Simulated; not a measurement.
# Sc⁺ in [Ar] 3d1 4s1: an all-electron calculation

Wanted: eigenvalues, radial structure and energy terms of the scandium ion Sc+.

Program: a radial shooting solver on a logarithmic mesh, Libxc functionals. Level of theory: scalar-relativistic Kohn-Sham, BP86, spin-polarised, spherical densities, finite nucleus; open shells are filled with parallel spins first. These are calculated values, not measurements, unless marked.

## Step 1: Starting point

```
element            : scandium (Z = 21)
charge             : +1
electrons          : 20
configuration      : [Ar] 3d1 4s1
nuclear rms radius : 3.5459 fm
```

The outer shells:

Sc⁺
```
[Ar] core
3d [↑ ][  ][  ][  ][  ]
4s [↑ ]
```

## Step 2: The calculation

Settings of this run:

```text
Z 21
configuration [Ar] 3d1 4s1 4p0 5s0 4d0 4f0
relativity scalar-relativistic
functional b88,p86
spin polarised
nucleus finite rms 3.5459 fm
c 137.035999084
```

What does the calculation give?

As calculated:

| quantity | value |
| --- | --- |
| total energy | -764.13692 hartree |
| exchange-correlation share of it | 5.11 % |
| −T/E | 1.0076 |
| highest occupied level | 4s up, -10.407 eV |
| most extended occupied level | 4s up, <r> = 3.30 bohr |
| radius at density 0.001 e/bohr³ | 4.25 bohr |
| maxima of the radial density | 3 |
| ionisation energy, NIST | 12.800 (exp.) eV |

**Reading.** The radial density shows 3 maxima for 4 occupied principal shells; where shells overlap, one shows as a shoulder or not at all. −T/E is 1.008: with relativity the kinetic term as defined here no longer equals −E. Minus the highest eigenvalue, 10.407 eV, is 81 % of the tabulated ionisation energy (12.800 eV); the potential of a semilocal functional falls off too fast, so its top eigenvalue is too shallow. Open shells are spherical and high-spin; term and fine-structure splittings are not resolved.

**Sources of the measured values.**

NIST reports: ionisation energy of Sc⁺ 12.7998 eV.

Timing: the run behind this needed 0.21 s on one thread (processor not recorded).
